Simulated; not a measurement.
# S on Pd (Palladium) (100)

This session takes Pd (Palladium) and sets out to cut and relax a (100) slab, then find where and how strongly S adsorbs.

Method: DFT PBE+D3(BJ), scalar-relativistic, plane waves, PAW.

## 1. Starting point

Symmetry: Fm-3m, No. 225, cubic system. The conventional cell has a = 3.889 Å, b = 3.889 Å, c = 3.889 Å, α = 90.00°, β = 90.00°, γ = 90.00°. Pd (site symmetry m-3m) is surrounded by 12 Pd at 2.75 Å.

As a file:

```xyz
1
Lattice="0.0000 1.9447 1.9447 1.9447 0.0000 1.9447 1.9447 1.9447 0.0000" Properties=species:S:1:pos:R:3 pbc="T T T"
Pd    0.0000    0.0000    0.0000
```

It is the result of an earlier relaxation at this level (volume 14.71 Å³/atom; gap on the mesh: none (metal)).

## 2. Cutting the slab

Planes are indexed in the bulk's conventional cell (Fm-3m (No. 225)), a = 3.889 Å, b = 3.889 Å, c = 3.889 Å, α = 90.00°, β = 90.00°, γ = 90.00°.

A (100) slab, 5.8 Å thick as cut, with 17 Å of vacuum; its outer planes are Pd (top) and Pd (bottom).

The slab as cut. Layers, bottom to top:

| plane | atoms per cell | height over the lowest (Å) |
| --- | --- | --- |
| 1 | Pd2 | 0.00 |
| 2 | Pd2 | 1.94 |
| 3 | Pd2 | 3.89 |
| 4 | Pd2 | 5.83 |

## 3. The clean surface, relaxed

File input.yaml:

```yaml
crystal:
  lattice:
    - [3.8894725153, 0.0, 0.0]
    - [0.0, 3.8894725153, 0.0]
    - [0.0, 0.0, 22.8342087729]
  atoms:
    - { symbol: Pd, position: [0.0, 0.5, 0.3722485016] }
    - { symbol: Pd, position: [0.5, 0.0, 0.3722485016] }
    - { symbol: Pd, position: [0.5, 0.5, 0.4574161672] }
    - { symbol: Pd, position: [0.0, 0.0, 0.4574161672] }
    - { symbol: Pd, position: [0.0, 0.5, 0.5425838328] }
    - { symbol: Pd, position: [0.5, 0.0, 0.5425838328] }
    - { symbol: Pd, position: [0.5, 0.5, 0.6277514984] }
    - { symbol: Pd, position: [0.0, 0.0, 0.6277514984] }
basis:
  ecutwfc: 420
kpoints:
  mp_grid: { grid: [8, 8, 1] }
hamiltonian:
  xc: pbe
  dispersion: d3bj
scf:
  occupations: { method: gaussian, width: 0.1 }
output:
  forces: true
  eigenvalues: true
  write_density: true
  write_potential: true
  elf: true
  volumetric_format: npy
relax:
  adjacent_minimum: "off"
  f_tol: 0.03
  max_steps: 70
  constraints: [{ sites: [0, 1, 2, 3] }]
efield:
  axis: 3
  dipole_correction: true
```

Launch:

```console
dft run input.yaml --threads 2 --pin off --max-ram 5120MiB --backend cpu --events-out ev --progress --plain --runs-dir out
```

Output:

```text
Warning: RAYON_NUM_THREADS=2 ignored (pool sized by the plan → 2); use --threads N
Engine: dft, x86_64-unknown-linux-gnu
Pseudopotentials: kind: paw
Pseudopotential: Pd, paw, valence charge 18, recommended cutoff 420 eV (normal), Pd.paw
Functional definition: PBE
  parameter kappa = 0.804
  parameter beta = 0.06672455060314922
  exchange = pbe_x(kappa = kappa, mu = beta*pi^2/3)
  correlation = pbe_c(beta = beta)
Crystal: 8 atoms, lattice volume = 345.436 Å³
Basis set: ecut = 420 eV, 6797 PW (Γ), exchange–correlation on 54×54×320 points (8 copies of the dense FFT grid, shifted against one another)
Bands: 87, of which v1, the nominal top of the filled ones, is band 72 counted from 1 (71 counted from 0)
Symmetry: 16 space group operations
k-points: 15 of 64
Non-local potential: Pd, projectors of the file, l = 0: 2, l = 1: 2, l = 2: 2, l = 3: 1
PAW form: soft (Blöchl's): semilocal exchange-correlation on the pseudo side does not see the compensation charge
PAW one-centre angular grid: Pd, 590 points (default); XC on 64 Gauss nodes
Initial density: superposition of atomic densities (neutral atoms: chi_scale 0, normalization atom), corrected by the library's trained network
Initial wavefunctions: pseudopotential atomic-orbital guess
Functional: x = pbe(κ = 0.804, μ = 0.2195149727645171), c = pbe(β = 0.06672455060314922)
SCF iter   1: F=—  HF=-55783.772277 eV  |F-HF|=—  |Δ(HF+E_count)|=         —  Δρ=9.41e-3  dr2=1.67e0  ethr=1.77e-3  p=0.000 e·Å  D=1.85e-13 V/Å  ΔV_dip=-0.00 eV  dr2_dipole=3.07e-9  V_vac-E_F(+/−)=4.82/4.82 eV  ⟨swp⟩=7.3  Hψ=5665  notcnv=0  defer=25
efield: sawtooth ramp at fractional position 0.9500 (placed from the atoms, in the widest stretch of the axis that holds none; the zero of the levels goes with the place), width 0.1000; the density the first Hamiltonian is built on has a dipole p = 0.000 e·Å; the dipole correction subtracts the counter field D = 1.85e-13 V/Å, which shifts the + side's vacuum level by -0.00 eV against the − side's; the planar-averaged density in the ramp window peaks in size at 2.0e-5 e/Å³
preconditioner: auto → LDOS  [metal: Δε(μ)=0.003 eV  Ē_g=6.704 eV  σ=0.100 eV  W_gap=0.02  n_scr=88 (ndim 8)  ℏωp=17.9 eV  f_vac=0.601  D(μ)=22.54/eV (n_scr^D=228)  β→1.0]
SCF iter   2: F=—  HF=-55783.736208 eV  |F-HF|=—  |Δ(HF+E_count)|=   3.61e-2  Δρ=8.64e-3  dr2=4.27e-1  ethr=1.16e-3  p=-0.000 e·Å  D=-6.08e-5 V/Å  ΔV_dip=0.00 eV  dr2_dipole=6.36e-9  V_vac-E_F(+/−)=5.11/5.11 eV  ⟨swp⟩=2.1  Hψ=1611  notcnv=0  defer=115
SCF iter   3: F=—  HF=-55783.711351 eV  |F-HF|=—  |Δ(HF+E_count)|=   2.49e-2  Δρ=4.09e-3  dr2=3.29e-1  ethr=2.97e-4  p=-0.000 e·Å  D=-2.34e-5 V/Å  ΔV_dip=0.00 eV  dr2_dipole=2.44e-8  V_vac-E_F(+/−)=5.07/5.06 eV  ⟨swp⟩=2.1  Hψ=1806  notcnv=0  defer=115
SCF iter   4: F=—  HF=-55783.699083 eV  |F-HF|=—  |Δ(HF+E_count)|=   1.23e-2  Δρ=1.61e-3  dr2=1.38e-2  ethr=2.29e-4  p=-0.000 e·Å  D=-1.06e-5 V/Å  ΔV_dip=0.00 eV  dr2_dipole=3.36e-8  V_vac-E_F(+/−)=5.18/5.18 eV  ⟨swp⟩=1.4  Hψ=1202  notcnv=0  defer=115
SCF iter   5: F=—  HF=-55783.699340 eV  |F-HF|=—  |Δ(HF+E_count)|=   2.56e-4  Δρ=5.70e-4  dr2=1.90e-3  ethr=9.61e-6  p=-0.000 e·Å  D=-5.03e-6 V/Å  ΔV_dip=0.00 eV  dr2_dipole=9.43e-9  V_vac-E_F(+/−)=5.18/5.18 eV  ⟨swp⟩=2.0  Hψ=1743  notcnv=0  defer=105
SCF iter   6: F=—  HF=-55783.699501 eV  |F-HF|=—  |Δ(HF+E_count)|=   1.61e-4  Δρ=1.53e-4  dr2=1.43e-4  ethr=1.32e-6  p=0.000 e·Å  D=3.85e-6 V/Å  ΔV_dip=-0.00 eV  dr2_dipole=7.86e-9  V_vac-E_F(+/−)=5.16/5.16 eV  ⟨swp⟩=2.0  Hψ=1681  notcnv=0  defer=105
SCF iter   7: F=—  HF=-55783.699518 eV  |F-HF|=—  |Δ(HF+E_count)|=   1.69e-5  Δρ=7.14e-5  dr2=4.35e-5  ethr=9.93e-8  p=0.000 e·Å  D=6.24e-7 V/Å  ΔV_dip=-0.00 eV  dr2_dipole=3.32e-10  V_vac-E_F(+/−)=5.16/5.16 eV  ⟨swp⟩=2.0  Hψ=1832  notcnv=0  defer=105
SCF iter   8: F=-55783.699509 eV  HF=-55783.699511 eV  |F-HF|=2.57e-6  |Δ(HF+E_count)|=   6.60e-6  Δρ=2.96e-5  dr2=5.59e-6  ethr=1.56e-8  p=0.000 e·Å  D=2.52e-6 V/Å  ΔV_dip=-0.00 eV  dr2_dipole=1.63e-9  V_vac-E_F(+/−)=5.15/5.15 eV  ⟨swp⟩=22.5  Hψ=14406  notcnv=0
SCF 1 converged in 8 iterations: F = -55783.699509 eV  dr2 = 5.59e-6
relax step   1: F+E_penalty+E_count = -55783.69950881 eV  Δ(F+E_penalty+E_count) = +0.000e0 eV  max|allowed force component| = 1.075e-2 eV/Å  Δτ_max = 0.0000 Å  (8 SCF iters, dr2 threshold 2.25e-5 eV, accepted)
Initial density: handed on by an earlier stage of this run
Initial wavefunctions: those handed on with the density
iter 1 solved again at ethr=3.88e-9 eV; its pass at ethr=3.10e-3 eV (dr2=5.59e-6 eV) is discarded
SCF iter   1: F=—  HF=-55783.699528 eV  |F-HF|=—  |Δ(HF+E_count)|=         —  Δρ=2.96e-5  dr2=5.59e-6  ethr=3.88e-9  p=0.000 e·Å  D=2.52e-6 V/Å  ΔV_dip=-0.00 eV  dr2_dipole=1.60e-9  V_vac-E_F(+/−)=5.15/5.15 eV  ⟨swp⟩=1.0  Hψ=3150  notcnv=0
efield: sawtooth ramp at fractional position 0.9500 (handed on by an earlier solve), width 0.1000; the density the first Hamiltonian is built on has a dipole p = 0.000 e·Å; the dipole correction subtracts the counter field D = 2.52e-6 V/Å, which shifts the + side's vacuum level by -0.00 eV against the − side's; the planar-averaged density in the ramp window peaks in size at 1.2e-6 e/Å³
preconditioner: auto → LDOS  [metal: Δε(μ)=0.012 eV  Ē_g=6.834 eV  σ=0.100 eV  W_gap=0.07  n_scr=88 (ndim 8)  ℏωp=17.9 eV  f_vac=0.601  D(μ)=23.30/eV (n_scr^D=228)  β→1.0]
SCF iter   2: F=—  HF=-55783.699514 eV  |F-HF|=—  |Δ(HF+E_count)|=   1.33e-5  Δρ=3.67e-5  dr2=9.89e-6  ethr=3.88e-9  p=-0.000 e·Å  D=-5.65e-8 V/Å  ΔV_dip=0.00 eV  dr2_dipole=2.77e-9  V_vac-E_F(+/−)=5.15/5.15 eV  ⟨swp⟩=2.1  Hψ=2167  notcnv=0
SCF iter   3: F=—  HF=-55783.699512 eV  |F-HF|=—  |Δ(HF+E_count)|=   2.40e-6  Δρ=6.94e-6  dr2=3.22e-7  ethr=3.88e-9  p=0.000 e·Å  D=8.46e-7 V/Å  ΔV_dip=-0.00 eV  dr2_dipole=1.42e-10  V_vac-E_F(+/−)=5.15/5.15 eV  ⟨swp⟩=2.1  Hψ=1995  notcnv=0
iter 4 did not close the SCF: its close was put off until two iterations running show no level that it waits for move by more than its bar (scf_convergence_deferred on its scf_iter line)
SCF iter   4: F=-55783.699512 eV  HF=-55783.699512 eV  |F-HF|=7.02e-8  |Δ(HF+E_count)|=   1.03e-8  Δρ=4.94e-6  dr2=9.09e-8  ethr=6.94e-11  p=0.000 e·Å  D=6.85e-8 V/Å  ΔV_dip=-0.00 eV  dr2_dipole=1.38e-11  V_vac-E_F(+/−)=5.15/5.15 eV  ⟨swp⟩=15.2  Hψ=10233  notcnv=0
iter 5 did not close the SCF: its close was put off until two iterations running show no level that it waits for move by more than its bar (scf_convergence_deferred on its scf_iter line)
SCF iter   5: F=-55783.699512 eV  HF=-55783.699512 eV  |F-HF|=1.57e-8  |Δ(HF+E_count)|=   3.07e-8  Δρ=1.05e-6  dr2=6.31e-9  ethr=6.31e-11  p=0.000 e·Å  D=7.73e-8 V/Å  ΔV_dip=-0.00 eV  dr2_dipole=2.40e-12  V_vac-E_F(+/−)=5.15/5.15 eV  ⟨swp⟩=10.1  Hψ=9248  notcnv=0
SCF iter   6: F=-55783.699512 eV  HF=-55783.699512 eV  |F-HF|=1.06e-9  |Δ(HF+E_count)|=   1.57e-8  Δρ=4.23e-7  dr2=4.82e-9  ethr=4.38e-12  p=-0.000 e·Å  D=-2.29e-8 V/Å  ΔV_dip=0.00 eV  dr2_dipole=1.01e-12  V_vac-E_F(+/−)=5.15/5.15 eV  ⟨swp⟩=8.9  Hψ=8261  notcnv=0
SCF 2 converged in 6 iterations: F = -55783.699512 eV  dr2 = 4.82e-9
relax step   2: F+E_penalty+E_count = -55783.69951183 eV  Δ(F+E_penalty+E_count) = -3.022e-6 eV  max|allowed force component| = 1.091e-2 eV/Å  Δτ_max = 0.0000 Å  (6 SCF iters, accepted)
SCF converged after 6 iterations
Free energy (F): -55783.699512 eV
Harris-Foulkes:  -55783.699512 eV  (|F-HF|=1.06e-9)
Internal energy: -55783.583018 eV  (E = F + TS)
E sigma→0 (E₀):  -55783.641265 eV
Entropy (-TS):   -0.116494 eV (-14.562 meV/atom)
Fermi energy:    3.387271 eV
Dipole field:    D = -0.000001 V/Å  (p = -0.000002 e·Å, saw-weighted, corrected)
Work function:   Φ+ = 5.1469 eV   Φ− = 5.1469 eV
Levels:          The Fermi level and band energies are counted from a zero that moves with the ramp; work functions are not
--- Per-component energies (eV) ---
  E_band       = -3418.455350
  E_kinetic    = 4108.720744
  E_local      = -223692.311999  (includes V_loc(G=0)·N_el)
  E_nonlocal   = 1740.956137
  E_hartree    = 109375.163637
  E_xc         = -1344.972311
  E_vxc        = -1686.649565  (∫ρ·V_xc dr)
  E_paw        = -30004.488367  (= ΣΔE_a)
  E_vpaw       = -2639.519983  (= ΣTr[D̂ρ^β])
  E_aug_tail   = 0.001792  (compensation charges beyond the density's cutoff)
  E_efield     = 0.000000  (sawtooth field / dipole correction)
  E_vefield    = 0.000000  (∫n·V_field dr)
  E_ewald      = 84037.140496
  E_disp       = -3.793147  (pairwise vdW)
  E_smearing   = -0.116494  (= −TS)
  E_closure    = 0.000000  (closes the sum)
  Σ components = -55783.699512   (vs F -55783.699512, Δ=0.00e0)
--- Forces (eV/Å), atoms counted from 1 ---
  atom   1  Pd     0.00000000     0.00000000    -0.01090230
  atom   2  Pd    -0.00000000     0.00000000    -0.01090230
  atom   3  Pd    -0.00000000     0.00000000     0.00563998
  atom   4  Pd    -0.00000000    -0.00000000     0.00563998
  atom   5  Pd     0.00000000    -0.00000000    -0.00564363
  atom   6  Pd     0.00000000    -0.00000000    -0.00564363
  atom   7  Pd     0.00000000    -0.00000000     0.01090586
  atom   8  Pd     0.00000000    -0.00000000     0.01090586
  max |Σ_I F_I| component: 1.83e-7 eV/Å
--- Band table (eV; the first three rows and the last of 15) ---
  k-point 0: bands = ["-80.7496", "-80.7129", "-80.6939", "-80.6939", "-80.2074", "-80.2073", "-80.1710", "-80.1710", "-46.5969", "-46.5917", "-46.5917", "-46.4750", "-46.4750", "-46.4448", "-46.4448", "-46.4055", "-46.3708", "-46.3708", "-46.2935", "-46.2935", "-46.0860", "-46.0860", "-46.0837", "-46.0837", "-45.8926", "-45.8926", "-45.8920", "-45.8920", "-45.8146", "-45.8097", "-45.7855", "-45.7855", "-3.1290", "-1.8329", "-1.6011", "-1.6011", "-1.4557", "-1.4437", "-1.3155", "-1.3155", "-0.9754", "-0.7697", "-0.6585", "-0.6585", "-0.1477", "-0.1477", "-0.0171", "0.4383", "0.8728", "0.8728", "1.4272", "1.4272", "1.7204", "1.7831", "1.7831", "2.0126", "2.3443", "2.4489", "2.5427", "2.5427", "2.7872", "2.8403", "2.8403", "3.0014", "3.0014", "3.1750", "3.1750", "3.2513", "3.4010", "3.5110", "3.5110", "3.6916", "3.6916", "4.0524", "4.0524", "4.5559", "6.0710", "7.8648", "7.8648", "8.4666", "8.6304", "9.6331", "10.2648", "10.2648", "10.6247", "12.2625", "12.9517"]
  k-point 1: bands = ["-80.7474", "-80.7121", "-80.6960", "-80.6946", "-80.2060", "-80.2060", "-80.1724", "-80.1724", "-46.5930", "-46.5838", "-46.5833", "-46.4867", "-46.4681", "-46.4488", "-46.4281", "-46.4206", "-46.3793", "-46.3619", "-46.3043", "-46.3004", "-46.0787", "-46.0780", "-46.0769", "-46.0765", "-45.9001", "-45.9000", "-45.9000", "-45.8994", "-45.8125", "-45.8087", "-45.7864", "-45.7863", "-2.9487", "-1.6908", "-1.5052", "-1.4914", "-1.3532", "-1.3083", "-1.2512", "-1.2451", "-0.8300", "-0.6896", "-0.5505", "-0.5402", "-0.1372", "-0.1127", "0.0302", "0.5195", "0.8263", "0.8874", "1.3382", "1.3971", "1.4208", "1.7498", "1.7562", "2.0301", "2.2912", "2.3791", "2.4665", "2.5111", "2.7040", "2.8155", "2.8953", "2.9240", "2.9357", "3.0184", "3.0903", "3.1415", "3.2938", "3.3600", "3.4135", "3.5017", "3.5108", "3.7732", "3.8489", "4.9842", "6.5921", "6.9452", "8.4569", "8.6406", "8.7894", "9.0690", "9.8146", "10.6825", "10.7747", "11.2097", "12.4305"]
  k-point 2: bands = ["-80.7413", "-80.7100", "-80.7020", "-80.6966", "-80.2021", "-80.2021", "-80.1764", "-80.1764", "-46.5822", "-46.5644", "-46.5595", "-46.4987", "-46.4561", "-46.4484", "-46.4470", "-46.4034", "-46.4022", "-46.3529", "-46.3340", "-46.3201", "-46.0579", "-46.0570", "-46.0564", "-46.0560", "-45.9225", "-45.9212", "-45.9210", "-45.9204", "-45.8073", "-45.8061", "-45.7887", "-45.7885", "-2.4365", "-1.3021", "-1.2496", "-1.1938", "-1.0654", "-1.0498", "-1.0294", "-0.9470", "-0.4652", "-0.4271", "-0.2698", "-0.2255", "-0.0808", "-0.0219", "0.0771", "0.7536", "0.7959", "0.9248", "0.9457", "1.1431", "1.2359", "1.6782", "1.6842", "1.8313", "1.9509", "2.0616", "2.2374", "2.3627", "2.5313", "2.6042", "2.6178", "2.6321", "2.7461", "2.7511", "2.8474", "2.9592", "3.0058", "3.0349", "3.0780", "3.2745", "3.4769", "3.5247", "3.9286", "5.2156", "5.8968", "7.1342", "7.6331", "9.1624", "9.1646", "9.2628", "9.7826", "10.3639", "11.2195", "11.2394", "11.7477"]
  k-point 14: bands = ["-80.7121", "-80.7121", "-80.7121", "-80.7121", "-80.1894", "-80.1894", "-80.1893", "-80.1893", "-46.6105", "-46.6105", "-46.6105", "-46.6105", "-46.4322", "-46.4322", "-46.4322", "-46.4322", "-46.3106", "-46.3106", "-46.3106", "-46.3106", "-46.0960", "-46.0960", "-46.0960", "-46.0960", "-45.8778", "-45.8778", "-45.8778", "-45.8778", "-45.7963", "-45.7963", "-45.7963", "-45.7963", "-1.5112", "-1.5112", "-1.5112", "-1.5112", "-0.4626", "-0.4626", "-0.4626", "-0.4626", "0.3782", "0.3782", "0.3782", "0.3782", "0.6232", "0.6232", "0.6232", "0.6232", "0.8208", "0.8208", "0.8208", "0.8208", "1.3814", "1.3814", "1.3814", "1.3814", "1.6201", "1.6201", "1.6201", "1.6201", "2.7406", "2.7406", "2.7406", "2.7406", "2.8830", "2.8830", "2.8830", "2.8830", "3.2795", "3.2795", "3.2795", "3.2795", "5.2190", "5.2190", "5.2190", "5.2190", "5.7469", "5.7469", "5.7469", "5.7469", "8.7424", "8.7424", "8.7424", "8.7424", "11.8252", "11.8252", "11.8252"]
--- Relaxed structure (2 steps of the walk, 2 accepted, 0 SCFs on fresh bases) ---
  F+E_penalty+E_count = -55783.69951183 eV   max|allowed force component| = 1.091e-2 eV/Å
  atoms:
    - { symbol: Pd, position: [0.0, 0.5, 0.3722485016] }
    - { symbol: Pd, position: [0.5, 0.0, 0.3722485016] }
    - { symbol: Pd, position: [0.5, 0.5, 0.45741616719999995] }
    - { symbol: Pd, position: [0.0, 0.0, 0.45741616719999995] }
    - { symbol: Pd, position: [0.0, 0.5, 0.5425838328] }
    - { symbol: Pd, position: [0.5, 0.0, 0.5425838328] }
    - { symbol: Pd, position: [0.5, 0.5, 0.6277514983999999] }
    - { symbol: Pd, position: [0.0, 0.0, 0.6277514983999999] }
```

Wall time 40 s (2 threads of Intel Xeon Platinum 8488C (Sapphire Rapids), shared host); peak memory 0.82 GiB.

Step by step:

| step | energy from step 1 (eV/cell) | largest force component (eV/Å) |
| --- | --- | --- |
| 1 | 0.0000 | 0.0107 |
| 2 | 0.0000 | 0.0109 |

Step 1 is the start.

The cell repeats along c, and a dipole correction in the vacuum removes the field between the copies.

Atoms 1, 2, 3, 4 (counted from 1; the input counts from 0) are held at their places.

This gives work function 5.15 eV.

Plane-averaged electrostatic potential energy of an electron across the slab, counted from the Fermi level:

(z (Å), V (eV)): (2.57, 5.15), (2.85, 5.15), (3.43, 5.15), (3.71, 5.15), (4.00, 5.15), (4.28, 5.15), (4.85, 5.14), (5.14, 5.14), (5.42, 5.13), (5.71, 5.12), (6.28, 5.03), (6.56, 4.89), (6.85, 4.60), (7.14, 3.96), (7.71, -1.25), (7.99, -7.70), (8.28, -13.50), (8.85, -11.30), (9.13, -5.36), (9.42, -1.27), (9.70, -3.54), (10.28, -14.45), (10.56, -15.00), (10.85, -10.58), (11.13, -4.66), (11.70, -4.66), (11.99, -10.58), (12.27, -15.00), (12.56, -14.45), (13.13, -3.54), (13.42, -1.27), (13.70, -5.36), (13.99, -11.30), (14.56, -13.50), (14.84, -7.70), (15.13, -1.25), (15.70, 3.96), (15.98, 4.60), (16.27, 4.89), (16.55, 5.03), (17.13, 5.12), (17.41, 5.13), (17.70, 5.14), (17.98, 5.14), (18.55, 5.15), (18.84, 5.15), (19.12, 5.15), (19.41, 5.15), (19.98, 5.15), (20.27, 5.15)

Density in a lattice plane of the grid's cell (edges 3.89 and 22.83 Å, at 0.000 of the third edge), which holds Pd.

Ten even steps from ' ' (0.00 e/Å³) to '@' (13.26 e/Å³):
```
            
            
            
            
            
            
**..      ..
--          
    --@@--  
            
@@--      --
      --    
    ..**..  
            
            
            
            
            
            
            
```
Columns run along the first of these edges and rows up along the second, over one cell in 6 and 20 even steps from the bottom left corner. Atoms in the plane (fractional): Pd at (0.50, 0.37), Pd at (0.00, 0.46), Pd at (0.50, 0.54), Pd at (0.00, 0.63).

ELF in the same plane.

Values, 12 rows by 6 columns:
```
0.00 0.00 0.00 0.00 0.00 0.00
0.00 0.00 0.00 0.00 0.00 0.00
0.01 0.01 0.01 0.01 0.01 0.01
0.43 0.26 0.15 0.12 0.15 0.26
0.30 0.21 0.21 0.38 0.21 0.21
0.33 0.21 0.21 0.33 0.21 0.21
0.38 0.21 0.21 0.30 0.21 0.21
0.12 0.15 0.26 0.43 0.26 0.15
0.01 0.01 0.01 0.01 0.01 0.01
0.00 0.00 0.00 0.00 0.00 0.00
0.00 0.00 0.00 0.00 0.00 0.00
0.00 0.00 0.00 0.00 0.00 0.00
```
Columns run along the first of these edges and rows up along the second, over one cell in 6 and 12 even steps from the bottom left corner. Atoms in the plane (fractional): Pd at (0.50, 0.37), Pd at (0.00, 0.46), Pd at (0.50, 0.54), Pd at (0.00, 0.63).

Both are smooth fields of the valence electrons: close to the nuclei they are not physical.

[end of part 1 of 4]
